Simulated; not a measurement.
# HfO2 (P2_1/c): La in place of Hf, part 2 of 3

What happens around La in place of Hf in HfO2 (P2_1/c)? The defect sits in a supercell of 24 host atoms, whose cell is held, in several charge states.

DFT PBE, scalar-relativistic, plane waves, PAW. The steps go on from the part before.

## 4. The log goes on: La_Hf, charge +0, atoms relaxed at the host's cell

The log, continued:

```text
  k-point 0 ↑: bands = ["-46.8346", "-46.7673", "-46.7611", "-46.7523", "-46.6939", "-46.6725", "-46.6177", "-15.8547", "-15.7616", "-15.7440", "-15.7216", "-15.7011", "-15.6760", "-15.6669", "-15.6302", "-15.6053", "-15.5875", "-15.5662", "-15.5548", "-15.4856", "-15.4610", "-15.4394", "-15.4234", "-15.4090", "-15.3891", "-15.3814", "-15.3630", "-15.3536", "-15.3116", "-4.2529", "-4.0566", "-3.9459", "-3.4979", "-3.3230", "-3.2137", "-3.1186", "-3.0241", "-2.9497", "-2.8759", "-2.7506", "-2.7101", "-2.6406", "-2.5949", "-2.5199", "-2.4882", "1.0521", "1.1097", "1.1655", "3.2919", "3.2948", "3.3071", "3.3136", "3.3162", "3.3228", "3.3250", "3.3512", "3.3538", "3.3561", "3.3585", "3.3630", "3.3657", "3.3698", "3.3726", "3.3750", "3.3764", "3.3823", "3.3841", "3.3875", "3.3902", "3.3923", "3.3944", "3.3979", "3.4031", "3.4115", "3.4212", "3.4276", "3.4357", "3.4411", "3.4435", "3.4533", "3.4601", "3.4644", "3.4683", "3.4706", "3.4754", "3.4813", "3.4877", "3.4981", "3.5015", "3.5101", "3.5210", "3.5248", "3.5306", "3.5458", "3.5542", "3.5653", "3.5715", "8.5995", "8.7480", "8.8288", "8.9724", "9.2420", "9.3055", "9.3902", "9.4729", "9.5181", "9.5443", "9.6352", "9.7927", "9.8330", "10.0438", "10.1035", "10.1893", "10.3204", "10.3747", "10.5043", "10.6636", "10.7537", "10.8019", "10.9255", "10.9957", "11.2167", "11.3319", "11.4574", "11.5540", "11.6457", "11.7621", "11.8244", "11.8795", "12.0194", "12.0814", "12.2351", "12.2995", "12.3633", "12.4266", "12.5360", "12.5414", "12.6352", "12.7018", "12.7650", "12.8469", "12.9922", "13.0442", "13.1335", "13.2840", "18.1020", "18.1675", "18.4071", "18.6309", "18.8310", "18.8815", "18.9714", "19.1247", "19.3323", "19.4251", "19.5018", "19.6217", "19.6760", "19.6854", "19.7578", "19.8061", "19.8533", "19.9208", "19.9886", "20.0684", "20.1245", "20.1837", "20.2955", "20.5551", "20.6603", "20.8757", "21.1865", "21.2258", "21.4146"]
  k-point 1 ↑: bands = ["-46.8346", "-46.7676", "-46.7608", "-46.7523", "-46.6939", "-46.6725", "-46.6177", "-15.8712", "-15.7783", "-15.7629", "-15.7468", "-15.7096", "-15.6899", "-15.6839", "-15.6211", "-15.5932", "-15.5695", "-15.5312", "-15.5079", "-15.4705", "-15.4597", "-15.4511", "-15.4319", "-15.4050", "-15.3877", "-15.3805", "-15.3628", "-15.3576", "-15.3080", "-4.3155", "-4.1676", "-3.7293", "-3.5346", "-3.4228", "-3.1894", "-3.1164", "-3.0731", "-2.9483", "-2.8542", "-2.7849", "-2.6862", "-2.6114", "-2.5630", "-2.5516", "-2.4513", "1.0713", "1.1191", "1.2186", "3.2931", "3.2947", "3.3076", "3.3134", "3.3182", "3.3214", "3.3267", "3.3491", "3.3528", "3.3560", "3.3594", "3.3653", "3.3682", "3.3702", "3.3728", "3.3749", "3.3783", "3.3820", "3.3847", "3.3866", "3.3878", "3.3922", "3.3952", "3.3983", "3.4003", "3.4074", "3.4215", "3.4324", "3.4365", "3.4415", "3.4446", "3.4539", "3.4592", "3.4660", "3.4675", "3.4703", "3.4738", "3.4799", "3.4858", "3.4956", "3.5016", "3.5199", "3.5237", "3.5274", "3.5314", "3.5483", "3.5551", "3.5671", "3.5718", "8.6507", "8.7320", "8.7683", "8.8442", "9.0704", "9.1872", "9.2937", "9.3371", "9.4665", "9.5446", "9.6075", "9.8049", "9.8936", "10.0377", "10.1074", "10.2119", "10.2908", "10.3209", "10.5886", "10.7056", "10.9489", "11.0417", "11.1259", "11.1703", "11.3219", "11.4004", "11.5040", "11.5841", "11.6276", "11.7405", "11.8516", "11.9098", "11.9360", "12.0314", "12.0925", "12.2197", "12.2629", "12.4102", "12.4916", "12.5629", "12.5845", "12.6823", "12.8746", "12.9257", "12.9646", "13.0702", "13.1755", "13.2363", "18.0214", "18.3407", "18.5480", "18.6688", "18.7437", "18.9046", "18.9510", "19.1472", "19.2293", "19.3493", "19.4110", "19.5365", "19.5953", "19.6301", "19.7028", "19.7853", "19.8760", "19.9085", "19.9832", "20.0880", "20.1494", "20.2114", "20.3170", "20.4816", "20.7213", "20.8733", "21.0298", "21.0764", "21.2450"]
  k-point 2 ↑: bands = ["-46.8346", "-46.7673", "-46.7611", "-46.7523", "-46.6939", "-46.6725", "-46.6177", "-15.8557", "-15.7790", "-15.7618", "-15.7379", "-15.7244", "-15.7091", "-15.6728", "-15.6396", "-15.5906", "-15.5638", "-15.5179", "-15.5112", "-15.4873", "-15.4678", "-15.4371", "-15.4166", "-15.4096", "-15.3915", "-15.3767", "-15.3665", "-15.3456", "-15.3181", "-4.3277", "-4.0563", "-3.7324", "-3.6166", "-3.4274", "-3.2351", "-3.1374", "-3.0546", "-2.9854", "-2.8594", "-2.7735", "-2.6916", "-2.5920", "-2.5642", "-2.5075", "-2.4352", "1.0537", "1.1161", "1.2247", "3.2920", "3.2939", "3.3075", "3.3116", "3.3176", "3.3204", "3.3253", "3.3509", "3.3528", "3.3571", "3.3588", "3.3629", "3.3659", "3.3711", "3.3738", "3.3761", "3.3791", "3.3823", "3.3845", "3.3877", "3.3904", "3.3922", "3.3946", "3.3979", "3.4038", "3.4106", "3.4203", "3.4260", "3.4357", "3.4407", "3.4441", "3.4544", "3.4589", "3.4643", "3.4687", "3.4716", "3.4750", "3.4798", "3.4884", "3.4945", "3.5040", "3.5143", "3.5214", "3.5257", "3.5307", "3.5475", "3.5534", "3.5630", "3.5785", "8.6663", "8.7739", "8.7927", "8.8685", "9.0388", "9.1595", "9.2571", "9.3600", "9.4605", "9.5798", "9.6846", "9.8343", "9.8921", "10.0600", "10.1243", "10.2184", "10.2988", "10.4639", "10.5226", "10.7909", "10.8484", "11.0058", "11.0602", "11.1316", "11.3065", "11.3607", "11.4370", "11.5743", "11.6840", "11.7728", "11.8049", "11.8657", "11.9099", "12.0150", "12.1104", "12.1635", "12.2703", "12.3685", "12.4501", "12.5062", "12.5970", "12.7426", "12.8042", "12.9905", "13.0291", "13.1255", "13.1834", "13.2601", "17.9413", "18.3305", "18.4602", "18.6066", "18.7145", "18.9021", "19.0623", "19.1510", "19.2691", "19.3506", "19.4404", "19.5169", "19.5675", "19.6594", "19.7586", "19.7905", "19.8493", "19.9090", "20.0285", "20.0820", "20.1423", "20.2520", "20.4057", "20.5458", "20.6305", "20.8108", "20.9087", "21.1028", "21.1577"]
  k-point 3 ↓: bands = ["-46.8379", "-46.7700", "-46.7633", "-46.7543", "-46.6982", "-46.6756", "-46.6205", "-15.8668", "-15.7914", "-15.7766", "-15.7658", "-15.7383", "-15.7222", "-15.7056", "-15.6082", "-15.5681", "-15.5417", "-15.5140", "-15.4968", "-15.4768", "-15.4557", "-15.4407", "-15.4247", "-15.4092", "-15.4038", "-15.3864", "-15.3643", "-15.3550", "-15.3170", "-4.3369", "-3.8490", "-3.8108", "-3.4597", "-3.3858", "-3.1197", "-3.0733", "-2.9995", "-2.9374", "-2.7708", "-2.7042", "-2.5400", "-2.4658", "-2.4250", "-2.3726", "-2.3223", "1.1099", "1.1779", "1.2898", "3.2930", "3.2942", "3.3074", "3.3144", "3.3167", "3.3207", "3.3268", "3.3486", "3.3534", "3.3559", "3.3587", "3.3653", "3.3691", "3.3728", "3.3729", "3.3764", "3.3799", "3.3818", "3.3841", "3.3870", "3.3892", "3.3926", "3.3944", "3.3986", "3.4011", "3.4070", "3.4218", "3.4297", "3.4375", "3.4413", "3.4451", "3.4550", "3.4594", "3.4657", "3.4680", "3.4709", "3.4730", "3.4794", "3.4880", "3.4950", "3.5037", "3.5199", "3.5233", "3.5279", "3.5376", "3.5491", "3.5553", "3.5622", "3.5810", "8.3465", "8.6118", "8.8514", "9.1109", "9.1677", "9.2287", "9.3322", "9.4144", "9.5149", "9.5944", "9.7152", "9.7753", "9.9395", "10.1642", "10.2598", "10.3911", "10.5243", "10.6078", "10.6721", "10.7415", "10.8527", "10.9474", "11.0535", "11.1829", "11.2429", "11.4021", "11.5329", "11.6392", "11.7335", "11.7670", "11.9347", "11.9760", "12.1026", "12.1458", "12.2454", "12.3150", "12.4139", "12.5226", "12.5969", "12.7092", "12.7475", "12.8818", "12.9310", "12.9981", "13.1133", "13.1750", "13.4258", "13.5614", "18.0319", "18.3218", "18.4130", "18.5043", "18.8009", "18.9560", "19.0354", "19.0645", "19.2050", "19.3221", "19.4382", "19.4972", "19.6028", "19.6360", "19.6913", "19.7637", "19.8200", "19.9222", "20.0226", "20.1001", "20.1548", "20.3361", "20.4705", "20.5672", "20.6717", "20.8565", "20.8779", "20.9781", "21.1202"]
--- Relaxed structure (7 steps of the walk, 7 accepted, 0 SCFs on fresh bases) ---
  F+E_penalty+E_count = -125418.31875390 eV   max|allowed force component| = 1.795e-2 eV/Å
  atoms:
    - { symbol: La, position: [0.2881262815204089, 0.016589890314456984, 0.5345740959946906] }
    - { symbol: Hf, position: [0.28872407278604784, 0.515538806627458, 0.05500785872291393] }
    - { symbol: Hf, position: [0.20426196395610974, 0.4483151904043362, 0.4862649353650328] }
    - { symbol: Hf, position: [0.20460583925380535, 0.9453355166265618, 0.971878871693767] }
    - { symbol: Hf, position: [0.7116241978244372, 0.49266768183124543, 0.9501351986023457] }
    - { symbol: Hf, position: [0.7110003550153696, 0.9811482238399687, 0.4380323092916589] }
    - { symbol: Hf, position: [0.7946754628304239, 0.06130669324163729, 0.012744873419632818] }
    - { symbol: Hf, position: [0.7873764282221011, 0.55345057761341, 0.5158888764210845] }
    - { symbol: O, position: [-0.006524423056278987, 0.11975959477852187, 0.34978762535281815] }
    - { symbol: O, position: [0.0173376218900508, 0.6051328037281922, 0.8631633183428407] }
    - { symbol: O, position: [0.49896763388438325, 0.1477474456520688, 0.9171756840339762] }
    - { symbol: O, position: [0.4742496465706324, 0.6368767069522245, 0.39043836832676937] }
    - { symbol: O, position: [0.9845375668777886, 0.4036064659600309, 0.13699944031719952] }
    - { symbol: O, position: [0.9656905569985454, 0.8884463713949238, 0.638640709408548] }
    - { symbol: O, position: [0.5281750290088577, 0.39215377380381955, 0.6158377818667261] }
    - { symbol: O, position: [0.5212302153602962, 0.8471086490829587, 0.08718838852557356] }
    - { symbol: O, position: [0.6904487611189514, 0.03671847343216872, 0.7032679623700903] }
    - { symbol: O, position: [0.6670768122734039, 0.5446476551068273, 0.2026291714582525] }
    - { symbol: O, position: [0.8486729428914649, 0.8090410935976389, 0.9781303864872071] }
    - { symbol: O, position: [0.8178118073104332, 0.2954469397392375, 0.4676613321975745] }
    - { symbol: O, position: [0.33048943258712177, 0.4510428157833406, 0.8049432886156325] }
    - { symbol: O, position: [0.34424710635432937, 0.9312634886672181, 0.27303201699828045] }
    - { symbol: O, position: [0.15293355311509577, 0.677153655260738, 0.5531615910300971] }
    - { symbol: O, position: [0.1742611354062225, 0.19950148656101818, 0.05341591515728974] }
--- Löwdin populations: 24 sites ---
  site symbol       q [e]    m [muB]
     0     La     10.2601     0.0121
     1     Hf     24.5731    -0.0115
     2     Hf     24.5743    -0.0090
     3     Hf     24.5664    -0.0139
     4     Hf     24.5680    -0.0099
     5     Hf     24.5990    -0.0180
     6     Hf     24.6003    -0.0145
     7     Hf     24.5974    -0.0116
     8      O      6.6028     0.0179
     9      O      6.6772     0.0167
    10      O      6.6335     0.0518
    11      O      6.6757     0.0237
    12      O      6.6807     0.0111
    13      O      6.6222     0.0357
    14      O      6.6180     0.0161
    15      O      6.6433     0.1392
    16      O      6.5694     0.1286
    17      O      6.6295     0.0841
    18      O      6.6317     0.0757
    19      O      6.6244     0.1061
    20      O      6.6309     0.0873
    21      O      6.5244     0.1730
    22      O      6.5575     0.0531
    23      O      6.6475     0.0598
  spilling = 0.002396 (of n_electrons = 289.000000)
```

Wall time 2 min (8 threads of Arm Neoverse V2, shared host); peak memory 2.1 GiB.

Step by step:

```tsv
step	energy from step 1 (eV/cell)	largest force component (eV/Å)
1	0.0000	3.7293
2	-2.0645	0.8631
3	-2.2771	0.4400
4	-2.3689	0.2120
5	-2.3882	0.0563
6	-2.3899	0.0399
7	-2.3902	0.0179
```

Step 1 is the start.

The atom that moved most is O22, by 0.39 Å.

It ends with free energy -125418.319 eV, gap on the mesh 0.02 eV, cell moment 1.00 μB.

Density in a lattice plane of the grid's cell (edges 6.78 and 7.33 Å, at 0.535 of the third edge), which holds La and Hf and O.

Values in e/Å³, 12 rows by 12 columns:
```
 0.56  0.38  1.24  1.58  1.03  0.20  0.16  0.26  1.05  1.57  0.69  1.02
 0.34  0.19  0.48  0.48  0.16  0.06  0.07  0.12  0.17  0.26  0.86  1.21
 0.19  0.74  2.74  1.20  0.17  0.06  0.13  0.25  0.20  0.21  0.46  0.38
 0.57  4.30  6.26  1.11  0.16  0.13  0.33  0.40  0.22  0.88  3.81  1.75
 0.64  1.96  1.38  1.45  1.20  0.26  0.25  0.22  0.81 14.14 24.44  3.42
 0.24  0.38  4.65 16.18  4.79  0.31  0.35  0.40  2.41 15.14  8.58  0.55
 0.35  0.87 10.57 11.90  1.33  0.81  2.06  0.89  0.63  1.05  0.73  0.79
 0.38  0.43  1.38  0.62  0.38  1.50  1.73  0.36  0.13  0.56  2.89  2.23
 0.14  0.14  0.16  0.13  0.25  0.46  0.25  0.08  0.13  0.79  1.95  0.68
 0.11  0.17  0.16  0.34  0.79  0.67  0.17  0.06  0.12  0.31  0.39  0.17
 0.13  0.14  0.52  1.64  1.64  1.40  0.25  0.16  0.28  1.42  1.99  0.34
 0.23  0.26  1.38  1.45  1.57  0.99  0.22  0.34  1.48  6.59  3.01  0.35
```
Columns run along the first of these edges and rows up along the second, over one cell in 12 and 12 even steps from the bottom left corner. Atoms in the plane (fractional): La at (0.29, 0.02), Hf at (0.79, 0.55), O at (0.15, 0.68).

ELF in the same plane.

Ten even steps from ' ' (0.01) to '@' (0.86):
```
**::--%%@@**++%%@@++....--::::++##**--::++##
##::::##%%@@@@%%==..  ........::--::--##@@%%
**....::====--..                  ::##@@@@%%
::  ::==++++==::        ......  ..--##%%%%**
  ==%%@@@@@@%%++..    ::==++==..  ::------..
::%%@@****@@%%==    --**####++..  ..::--::..
==@@##++%%@@==..  ..==####**--  ::##@@%%##::
++@@@@@@##--::--::..::==--::..--%%@@@@@@%%--
==####==--**%%%%==........  ..**@@@@@@@@**..
..::..--%%@@@@@@++....--==::::##@@@@@@**..  
::  ::##@@@@@@##----##%%%%++::==##**==::----
++..==%%@@@@%%----%%@@@@@@##::....::++%%@@%%
++..::++**++::..##@@@@@@@@**..  --##@@@@@@@@
==    ....    --##@@@@%%##--  ::##@@@@%%@@%%
..  ......    ..--====--..    --##@@@@@@%%++
  ::----..  ..::----::        ::++####**--..
..----::..==##%%@@@@##::        ........    
........++@@@@##%%@@%%::  ....  ..--==--..  
      ==@@##::  ++@@##....::::::++%%%%**..  
::..::%%@@--  ..%%@@==..----::==%%@@%%==..::
```
Columns run along the first of these edges and rows up along the second, over one cell in 22 and 20 even steps from the bottom left corner. Atoms in the plane (fractional): La at (0.29, 0.02), Hf at (0.79, 0.55), O at (0.15, 0.68).

Both are smooth fields of the valence electrons: close to the nuclei they are not physical.

Spin density (up less down) in a lattice plane of the grid's cell (edges 6.78 and 7.33 Å, at 0.535 of the third edge), which holds La and Hf and O.

Ten even steps from ' ' (0.00 e/Å³) to '@' (0.12 e/Å³):
```
              ..                            
                                            
                                            
                                            
      ......                                
    ..====..                                
  ..----..                                  
    ..                                      
                                            
                                            
                                            
                                            
                                    ::==--..
                                  --@@@@--  
                                  ::++--    
                                            
                                            
                ....                        
                ..                          
                ..                          
```
Columns run along the first of these edges and rows up along the second, over one cell in 22 and 20 even steps from the bottom left corner. Atoms in the plane (fractional): La at (0.29, 0.02), Hf at (0.79, 0.55), O at (0.15, 0.68).

The highest ELF values outside the cores: 0.85 in the shell around O, 0.6 Å from O; 0.85 beside O, off the lines to its neighbours, 0.7 Å from O.

[end of part 2 of 3]
